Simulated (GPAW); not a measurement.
# PdPtAu (P3m1) in GPAW: reference runs

Reference runs on PdPtAu: the cell as given and a disturbed copy.

Everything below comes from runs of GPAW 26.7.0. Logs are shortened: lines on timing, memory, paths and dates and some standing lists are left out, and cuts for length are marked. The log counts tension as positive stress, the text compression.

## Step 1: Starting point

The structure is trigonal, space group P3m1 (No. 156). The conventional cell has a = 2.850 Å, b = 2.850 Å, c = 6.986 Å, α = 90.00°, β = 90.00°, γ = 120.00°. Around Au (site symmetry 3m) lie 6 Au at 2.85 Å and 3 Pd at 2.86 Å and 3 Pt at 2.91 Å. Pt (site symmetry 3m) is surrounded by 3 Pd at 2.78 Å and 6 Pt at 2.85 Å and 3 Au at 2.91 Å. Pd (site symmetry 3m) has 3 Pt at 2.78 Å and 6 Pd at 2.85 Å and 3 Au at 2.86 Å as nearest neighbours.

The cell comes from a database or a generator and needn't be the stable form of this composition.

## Step 2: Single point, PBEsol

run.py

```python
from ase import Atoms
from ase.dft.bandgap import bandgap
from ase.io import write
from ase.units import Bohr, GPa
from gpaw import GPAW, PW, setup_paths
from gpaw.elf import elf_from_dft_calculation

setup_paths.insert(0, '.')

atoms = Atoms(['Au', 'Pt', 'Pd'],
              cell=[[2.8495180203, 0.0, 0.0],
                    [-1.4247590102, 2.4677549941, 0.0],
                    [0.0, 0.0, 6.986381]],
              scaled_positions=[[0.3333333333, 0.6666666667, 0.002954],
                                [0.6666666667, 0.3333333333, 0.659091],
                                [0.0, 0.0, 0.337955]],
              pbc=True)

calc = GPAW(mode=PW(600),
            xc='PBEsol',
            kpts={'size': (11, 11, 4), 'gamma': True},
            occupations={'name': 'fermi-dirac', 'width': 0.05},
            nbands=39,
            convergence={'density': 1e-05, 'energy': 1e-05},
            maxiter=150,
            txt='gpaw.txt')
atoms.calc = calc
energy = atoms.get_potential_energy()
forces = atoms.get_forces()
stress = atoms.get_stress()
calc.write('gs.gpw')
write('result.traj', atoms)
print(f'Energy: {energy:.6f} eV')
print('Forces (eV/A):')
print(forces.round(4))
print('Stress (GPa):', (stress / GPa).round(3))
print('Fermi level:', round(calc.get_fermi_level(), 4), 'eV')
print(f'Gap: {bandgap(calc)[0]:.4f} eV, direct: {bandgap(calc, direct=True)[0]:.4f} eV')

# fields on the real-space grid
write('density.cube', atoms, data=calc.get_pseudo_density() * Bohr**3)
write('potential.cube', atoms, data=calc.get_electrostatic_potential())
write('elf.cube', atoms, data=elf_from_dft_calculation(calc).data)
```

Potentials or basis: PAW data sets generated in the run's folder for this functional, pw.

Command:

```bash
$ gpaw-setup -f PBEsol Au Pd Pt
$ OMP_NUM_THREADS=1 python run.py
```

gpaw.txt:

```text
__  _  _
 | _ |_)|_||  |
 |__||  | ||/\| - 26.7.0

Input parameters:
  mode=PW(ecut=600.0),
  convergence={'density': 1e-05, 'energy': 1e-05},
  kpts=MonkhorstPack(size=(11, 11, 4), gamma=True),
  maxiter=150,
  nbands=39,
  occupations=Occupations(name='fermi-dirac', width=0.05),
  xc=XC(name='PBEsol')

Diagonalizing LCAO Hamiltonian
Converting LCAO to pw mode

           Pt

       Pd

        Au

Atoms  # Å, Bohr magnetons
|   | symbol |         x |        y |        z |    initial magnetic moments |
|---|--------|-----------|----------|----------|-----------------------------|
| 0 |     Au | -0.000000 | 1.645170 | 0.020638 | ( 0.0000,  0.0000,  0.0000) |
| 1 |     Pt |  1.424759 | 0.822585 | 4.604661 | ( 0.0000,  0.0000,  0.0000) |
| 2 |     Pd |  0.000000 | 0.000000 | 2.361082 | ( 0.0000,  0.0000,  0.0000) |

Unit cell  # Å
| periodic |         x |        y |        z |  lengths |     angles |
|----------|-----------|----------|----------|----------|------------|
|      yes |  2.849518 | 0.000000 | 0.000000 | 2.849518 |  90.000000 |
|      yes | -1.424759 | 2.467755 | 0.000000 | 2.849518 |  90.000000 |
|      yes |  0.000000 | 0.000000 | 6.986381 | 6.986381 | 120.000000 |

Number of symmetries: 6
Symmetry operations  # r_c * U_cc + t_c -> r_c
|   | kind |            matrix            |
|---|------|------------------------------|
| 0 |  σ   |  1, 1, 0,  0,-1, 0,  0, 0, 1 |
| 1 |  E   |  1, 0, 0,  0, 1, 0,  0, 0, 1 |
| 2 |  C3  |  0, 1, 0, -1,-1, 0,  0, 0, 1 |
| 3 |  σ   |  0,-1, 0, -1, 0, 0,  0, 0, 1 |
| 4 |  σ   | -1, 0, 0,  1, 1, 0,  0, 0, 1 |
| 5 |  C3  | -1,-1, 0,  1, 0, 0,  0, 0, 1 |

BZ-sampling:
  Number of BZ points: 484
  Number of IBZ points: 58

  Monkhorst-Pack size: [11, 11, 4]
  Monkhorst-Pack shift: [0.0, 0.0, 0.125]

K-points  # in reciprocal-cell coordinates
|     |                                coordinates |     weight |
|-----|--------------------------------------------|------------|
|   0 | (  0.00000000,   0.00000000,   0.00000000) | 0.00206612 |
|   1 | (  0.00000000,   0.00000000,   0.25000000) | 0.00413223 |
|   2 | (  0.00000000,   0.00000000,   0.50000000) | 0.00206612 |
|   3 | (  0.09090909,   0.00000000,  -0.25000000) | 0.01239669 |
|   4 | (  0.09090909,   0.00000000,   0.00000000) | 0.01239669 |
|   5 | (  0.09090909,   0.00000000,   0.25000000) | 0.01239669 |
|   6 | (  0.09090909,   0.00000000,   0.50000000) | 0.01239669 |
|   7 | (  0.18181818,  -0.09090909,   0.00000000) | 0.01239669 |
|   8 | (  0.18181818,  -0.09090909,   0.25000000) | 0.02479339 |
|   9 | (  0.18181818,  -0.09090909,   0.50000000) | 0.01239669 |
| ... |                                            |            |
|  57 | (  0.45454545,   0.45454545,   0.50000000) | 0.01239669 |

Plane wave coefficients: 1672
Cutoff: 600.0 eV

Spin-components: 1 (collinear spins)
Bands:           39
Projectors:      18
Spin-degeneracy: 2
Datatype:        complex128

Parallelization:
  kpt:    1
  domain: 1
  band:   1

Density:
  Valence electrons: 43.0
  Components: 1
  Grid points: [18 18 40]
  Charge: 0.0  # |e|

Potential:
  Grid points: [18 18 40]

species:
  Au:
    name:    Gold
    Z:       79.0
    valence: 11
    core:    68
    charge:  0.0  # [|e|]
    compensation charges:
      type: gauss
      rc: 0.42  # [Å]
      lmax: 2
    cutoffs:
      filter: 2.33  # [Å]
      core: 2.81  # [Å]
    projectors
    | kind |    occ | energy [eV] | rcut [Å] |
    |------|--------|-------------|----------|
    |   6s |  1.000 |      -5.766 |    1.323 |
    |   6p |  0.000 |      -0.708 |    1.323 |
    |   5d | 10.000 |      -6.915 |    1.323 |
    |    s |        |      21.446 |    1.323 |
    |    p |        |      26.504 |    1.323 |
    |    d |        |      20.296 |    1.323 |

    Using partial waves for Au as LCAO basis

  Pt:
    name:    Platinum
    Z:       78.0
    valence: 16
    core:    62
    charge:  0.0  # [|e|]
    compensation charges:
      type: gauss
      rc: 0.41  # [Å]
      lmax: 2
    cutoffs:
      filter: 2.26  # [Å]
      core: 2.26  # [Å]
    projectors
    | kind |    occ | energy [eV] | rcut [Å] |
    |------|--------|-------------|----------|
    |   6s |  1.000 |      -5.666 |    1.307 |
    |   5p |  6.000 |     -56.073 |    1.371 |
    |   6p |  0.000 |      -0.783 |    1.371 |
    |   5d |  9.000 |      -6.179 |    1.307 |
    |    s |        |      21.545 |    1.307 |
    |    d |        |      21.032 |    1.307 |

    Using partial waves for Pt as LCAO basis

  Pd:
    name:    Palladium
    Z:       46.0
    valence: 16
    core:    30
    charge:  0.0  # [|e|]
    compensation charges:
      type: gauss
      rc: 0.38  # [Å]
      lmax: 2
    cutoffs:
      filter: 2.38  # [Å]
      core: 2.28  # [Å]
    projectors
    | kind |    occ | energy [eV] | rcut [Å] |
    |------|--------|-------------|----------|
    |   5s |  0.000 |      -3.290 |    1.228 |
    |   4p |  6.000 |     -51.151 |    1.360 |
    |   5p |  0.000 |      -0.235 |    1.360 |
    |   4d | 10.000 |      -4.049 |    1.228 |
    |    s |        |      23.922 |    1.228 |
    |    d |        |      23.162 |    1.228 |

    Using partial waves for Pd as LCAO basis

Reference energy: -1153851.846909  # eV

eigensolver:
  PPCG
  Converge bands: occupied
  niter=2

density mixing:
  MSR1-Mixer
  Pratt-step length: 0.05
  Maximum mixing coefficient: 0.75
  Old densities: 10
  SVD Regularization: 0.005
  Good broyden scale: 1.0
  Trust region scale: 1.0
  Backstep threshold: 4.0
  History deletion threshold: 6.0
  Fourier metric: weight=20.0, sigma=0.015

occupation numbers:
  Fermi-Dirac:
    width: 0.0500  # eV

poisson solver:
  ecut: 4800.0  # eV

xc functional:
  name: PBEsol with 2 nearest neighbor stencil

convergence criteria:
- Maximum integral of absolute [dens]ity change: 1e-05 electrons / valence electron
- Maximum [total energy] change in last 3 cyles: 1e-05 eV / valence electron
- Maximum integral of absolute [eigenst]ate change: 4e-08 eV^2 / valence electron
maximum number of iterations: 150

SCF iterations
|iter     | |      energy | eigst |  dens |
|---------|-|-------------|-------|-------|
|iter:   1| |  -18.731939 | +0.34 |       |
|iter:   2| |  -17.107869 | -1.66 | -0.99 |
|iter:   3| |  -16.371373 | -2.38 | -1.10 |
|iter:   4| |  -15.722590 | -2.02 | -1.24 |
|iter:   5| |  -15.652271 | -2.82 | -1.67 |
|iter:   6| |  -15.644483 | -3.70 | -2.09 |
|iter:   7| |  -15.637723 | -4.08 | -2.26 |
|iter:   8| |  -15.636003 | -4.23 | -2.50 |
|iter:   9| |  -15.636008 | -5.40 | -3.26 |
|iter:  10| |  -15.636008c| -6.14 | -3.64 |
|iter:  11| |  -15.636004c| -7.39 | -4.28 |
|iter:  12| |  -15.636005c| -8.03c| -4.75 |
|iter:  13| |  -15.636005c| -8.23c| -5.14c|

Converged in 13 steps
Energy contributions relative to reference atoms: (reference = -1153851.846909)

Energy contributions:
  Kinetic:         -34.749616
  Coulomb:          24.694290
  Zero:             -0.554796
  External:          0.000000
  Xc:               -5.005103
  Entropy:          -0.041560
  Spinorbit:         0.000000
  ----------------------------
  Free energy:     -15.656785
  Extrapolated:    -15.636005

dipole moment: (-4.125816, -7.388447, -23.426801)  # |e|*Ang

Fermi level: 9.275
Eigenvalues  # (at kpt = [0.000, 0.000, 0.000])
| band index |      eig [eV] | occ [0-2] |
|------------|---------------|-----------|
|          0 |       -42.849 |     2.000 |
|        ... |               |           |
|         16 |         6.783 |     2.000 |
|         17 |         7.006 |     2.000 |
|         18 |         7.397 |     2.000 |
|         19 |         7.397 |     2.000 |
|         20 |         8.230 |     2.000 |
|         21 |         8.230 |     2.000 |
[... 8 lines left out ...]
|         30 |        29.644 |     0.000 |
|         31 |        30.018 |     0.000 |
|        ... |               |           |
|         38 |        34.320 |     0.000 |

No gap
No difference between direct/indirect transitions

Forces  # eV/Ang
|       x |        y |        z |
|---------|----------|----------|
| 0.00000 |  0.00000 | -0.06073 |  # Au   0
| 0.00000 | -0.00000 |  0.05427 |  # Pt   1
| 0.00000 |  0.00000 |  0.00678 |  # Pd   2

Stress tensor  # eV/Ang^3
|        x |         y |         z |
|----------|-----------|-----------|
| 0.059547 |  0.000000 |  0.000000 |
| 0.000000 |  0.059547 | -0.000000 |
| 0.000000 | -0.000000 |  0.055604 |

# Writing to gs.gpw (mode='')
```

It took 1.7 min on 1 thread of Arm Neoverse V2, shared host; peak memory 0.24 GiB.

What came out:

```yaml
Free_energy: -15.6568 eV
Pressure: -9.3 GPa
Largest_force: 0.061 eV/Å
Band_gap_on_the_k_mesh: none (metal or under the smearing width)
```

Forces on the atoms (eV/Å):
```
Au   0.000  0.000 -0.061
Pt   0.000  0.000  0.054
Pd   0.000  0.000  0.007
```

Caveat: with these Cu and Au data sets, volumes or pressures lay over 1.5 % or 2 GPa off other programs in two to four cells of ten.

## Step 3: Single point, PBEsol (atoms moved at random, drawn with an rms of 0.05 Å)

Changes to run.py since step 2:

```diff
@@ -3,5 +3,4 @@
 from ase.io import write
-from ase.units import Bohr, GPa
+from ase.units import GPa
 from gpaw import GPAW, PW, setup_paths
-from gpaw.elf import elf_from_dft_calculation
 
@@ -13,5 +12,5 @@
                     [0.0, 0.0, 6.986381]],
-              scaled_positions=[[0.3333333333, 0.6666666667, 0.002954],
-                                [0.6666666667, 0.3333333333, 0.659091],
-                                [0.0, 0.0, 0.337955]],
+              scaled_positions=[[0.341764, 0.68215, 0.003245],
+                                [0.694101, 0.348406, 0.66083],
+                                [0.003699, 0.020214, 0.341512]],
               pbc=True)
@@ -38,6 +37 @@
 print(f'Gap: {bandgap(calc)[0]:.4f} eV, direct: {bandgap(calc, direct=True)[0]:.4f} eV')
-
-# fields on the real-space grid
-write('density.cube', atoms, data=calc.get_pseudo_density() * Bohr**3)
-write('potential.cube', atoms, data=calc.get_electrostatic_potential())
-write('elf.cube', atoms, data=elf_from_dft_calculation(calc).data)
```

Potentials or basis: PAW data sets generated in the run's folder for this functional, pw.

Command:

```bash
$ gpaw-setup -f PBEsol Au Pd Pt
$ OMP_NUM_THREADS=1 python run.py
```

gpaw.txt:

```text
__  _  _
 | _ |_)|_||  |
 |__||  | ||/\| - 26.7.0

Input parameters:
  mode=PW(ecut=600.0),
  convergence={'density': 1e-05, 'energy': 1e-05},
  kpts=MonkhorstPack(size=(11, 11, 4), gamma=True),
  maxiter=150,
  nbands=39,
  occupations=Occupations(name='fermi-dirac', width=0.05),
  xc=XC(name='PBEsol')

Diagonalizing LCAO Hamiltonian
Converting LCAO to pw mode

           Pt

       Pd

        Au

Atoms  # Å, Bohr magnetons
|   | symbol |         x |        y |        z |    initial magnetic moments |
|---|--------|-----------|----------|----------|-----------------------------|
| 0 |     Au |  0.001963 | 1.683379 | 0.022671 | ( 0.0000,  0.0000,  0.0000) |
| 1 |     Pt |  1.481459 | 0.859781 | 4.616810 | ( 0.0000,  0.0000,  0.0000) |
| 2 |     Pd | -0.018260 | 0.049883 | 2.385933 | ( 0.0000,  0.0000,  0.0000) |

Unit cell  # Å
| periodic |         x |        y |        z |  lengths |     angles |
|----------|-----------|----------|----------|----------|------------|
|      yes |  2.849518 | 0.000000 | 0.000000 | 2.849518 |  90.000000 |
|      yes | -1.424759 | 2.467755 | 0.000000 | 2.849518 |  90.000000 |
|      yes |  0.000000 | 0.000000 | 6.986381 | 6.986381 | 120.000000 |

Number of symmetries: 1
Symmetry operations  # r_c * U_cc + t_c -> r_c
|   | kind |            matrix            |
|---|------|------------------------------|
| 0 |  E   |  1, 0, 0,  0, 1, 0,  0, 0, 1 |

BZ-sampling:
  Number of BZ points: 484
  Number of IBZ points: 243

  Monkhorst-Pack size: [11, 11, 4]
  Monkhorst-Pack shift: [0.0, 0.0, 0.125]

K-points  # in reciprocal-cell coordinates
|     |                                coordinates |     weight |
|-----|--------------------------------------------|------------|
|   0 | (  0.00000000,   0.00000000,   0.00000000) | 0.00206612 |
|   1 | (  0.00000000,   0.00000000,   0.25000000) | 0.00413223 |
|   2 | (  0.00000000,   0.00000000,   0.50000000) | 0.00206612 |
|   3 | (  0.00000000,   0.09090909,  -0.25000000) | 0.00413223 |
|   4 | (  0.00000000,   0.09090909,   0.00000000) | 0.00413223 |
|   5 | (  0.00000000,   0.09090909,   0.25000000) | 0.00413223 |
|   6 | (  0.00000000,   0.09090909,   0.50000000) | 0.00413223 |
|   7 | (  0.00000000,   0.18181818,  -0.25000000) | 0.00413223 |
|   8 | (  0.00000000,   0.18181818,   0.00000000) | 0.00413223 |
|   9 | (  0.00000000,   0.18181818,   0.25000000) | 0.00413223 |
| ... |                                            |            |
| 242 | (  0.45454545,   0.45454545,   0.50000000) | 0.00413223 |

Plane wave coefficients: 1672
Cutoff: 600.0 eV

Spin-components: 1 (collinear spins)
Bands:           39
Projectors:      18
Spin-degeneracy: 2
[... 81 lines left out ...]
    | kind |    occ | energy [eV] | rcut [Å] |
    |------|--------|-------------|----------|
    |   5s |  0.000 |      -3.290 |    1.228 |
    |   4p |  6.000 |     -51.151 |    1.360 |
    |   5p |  0.000 |      -0.235 |    1.360 |
    |   4d | 10.000 |      -4.049 |    1.228 |
    |    s |        |      23.922 |    1.228 |
    |    d |        |      23.162 |    1.228 |

    Using partial waves for Pd as LCAO basis

Reference energy: -1153851.846909  # eV

eigensolver:
  PPCG
  Converge bands: occupied
  niter=2

density mixing:
  MSR1-Mixer
  Pratt-step length: 0.05
  Maximum mixing coefficient: 0.75
  Old densities: 10
  SVD Regularization: 0.005
  Good broyden scale: 1.0
  Trust region scale: 1.0
  Backstep threshold: 4.0
  History deletion threshold: 6.0
  Fourier metric: weight=20.0, sigma=0.015

occupation numbers:
  Fermi-Dirac:
    width: 0.0500  # eV

poisson solver:
  ecut: 4800.0  # eV

xc functional:
  name: PBEsol with 2 nearest neighbor stencil

convergence criteria:
- Maximum integral of absolute [dens]ity change: 1e-05 electrons / valence electron
- Maximum [total energy] change in last 3 cyles: 1e-05 eV / valence electron
- Maximum integral of absolute [eigenst]ate change: 4e-08 eV^2 / valence electron
maximum number of iterations: 150

SCF iterations
|iter     | |      energy | eigst |  dens |
|---------|-|-------------|-------|-------|
|iter:   1| |  -18.719864 | +0.34 |       |
|iter:   2| |  -17.102872 | -1.66 | -1.00 |
|iter:   3| |  -16.363814 | -2.37 | -1.10 |
|iter:   4| |  -15.715893 | -2.01 | -1.24 |
|iter:   5| |  -15.646970 | -2.83 | -1.67 |
|iter:   6| |  -15.638999 | -3.71 | -2.09 |
|iter:   7| |  -15.632572 | -4.10 | -2.27 |
|iter:   8| |  -15.630819 | -4.22 | -2.50 |
|iter:   9| |  -15.630824 | -5.41 | -3.27 |
|iter:  10| |  -15.630825c| -6.16 | -3.65 |
|iter:  11| |  -15.630822c| -7.38 | -4.28 |
|iter:  12| |  -15.630823c| -8.02c| -4.76 |
|iter:  13| |  -15.630823c| -8.27c| -5.18c|

Converged in 13 steps
Energy contributions relative to reference atoms: (reference = -1153851.846909)

Energy contributions:
  Kinetic:         -34.495949
  Coulomb:          24.476624
  Zero:             -0.556701
  External:          0.000000
  Xc:               -5.034018
  Entropy:          -0.041558
  Spinorbit:         0.000000
  ----------------------------
  Free energy:     -15.651602
  Extrapolated:    -15.630823

dipole moment: (-3.896078, -6.559760, -23.375452)  # |e|*Ang

Fermi level: 9.279
Eigenvalues  # (at kpt = [0.000, 0.000, 0.000])
| band index |      eig [eV] | occ [0-2] |
|------------|---------------|-----------|
|          0 |       -42.865 |     2.000 |
|        ... |               |           |
|         16 |         6.781 |     2.000 |
|         17 |         7.008 |     2.000 |
|         18 |         7.370 |     2.000 |
|         19 |         7.417 |     2.000 |
|         20 |         8.121 |     2.000 |
|         21 |         8.320 |     2.000 |
[... 8 lines left out ...]
|         30 |        29.703 |     0.000 |
|         31 |        30.004 |     0.000 |
|        ... |               |           |
|         38 |        34.386 |     0.000 |

No gap
No difference between direct/indirect transitions

Forces  # eV/Ang
|        x |        y |        z |
|----------|----------|----------|
|  0.02186 |  0.00984 |  0.07277 |  # Au   0
| -0.11597 |  0.01868 |  0.08304 |  # Pt   1
|  0.09411 | -0.02851 | -0.15558 |  # Pd   2

Stress tensor  # eV/Ang^3
|        x |         y |         z |
|----------|-----------|-----------|
| 0.058551 |  0.001368 |  0.001612 |
| 0.001368 |  0.059203 | -0.000661 |
| 0.001612 | -0.000661 |  0.053745 |

# Writing to gs.gpw (mode='')
```

stdout:

```text
Energy: -15.630823 eV
Forces (eV/A):
[[ 0.0219  0.0098  0.0728]
 [-0.116   0.0187  0.083 ]
 [ 0.0941 -0.0285 -0.1556]]
Stress (GPa): [ 9.381  9.485  8.611 -0.106  0.258  0.219]
Fermi level: 9.2791 eV
Gap: 0.0000 eV, direct: 0.0000 eV
```

Wall time 6.3 min (1 thread of Arm Neoverse V2, shared host); peak memory 0.52 GiB.

Results:

```yaml
Free_energy: -15.6516 eV
Pressure: -9.2 GPa
Largest_force: 0.184 eV/Å
Band_gap_on_the_k_mesh: none (metal or under the smearing width)
```

Forces on the atoms (eV/Å):
```
Au   0.022  0.010  0.073
Pt  -0.116  0.019  0.083
Pd   0.094 -0.029 -0.156
```

Stress tensor (GPa, compression positive):
```
-9.38 -0.22 -0.26
-0.22 -9.49  0.11
-0.26  0.11 -8.61
```

Caveat: with these Cu and Au data sets, volumes or pressures lay over 1.5 % or 2 GPa off other programs in two to four cells of ten. Spin-orbit coupling is left out, which matters for the levels of Au, Pt.
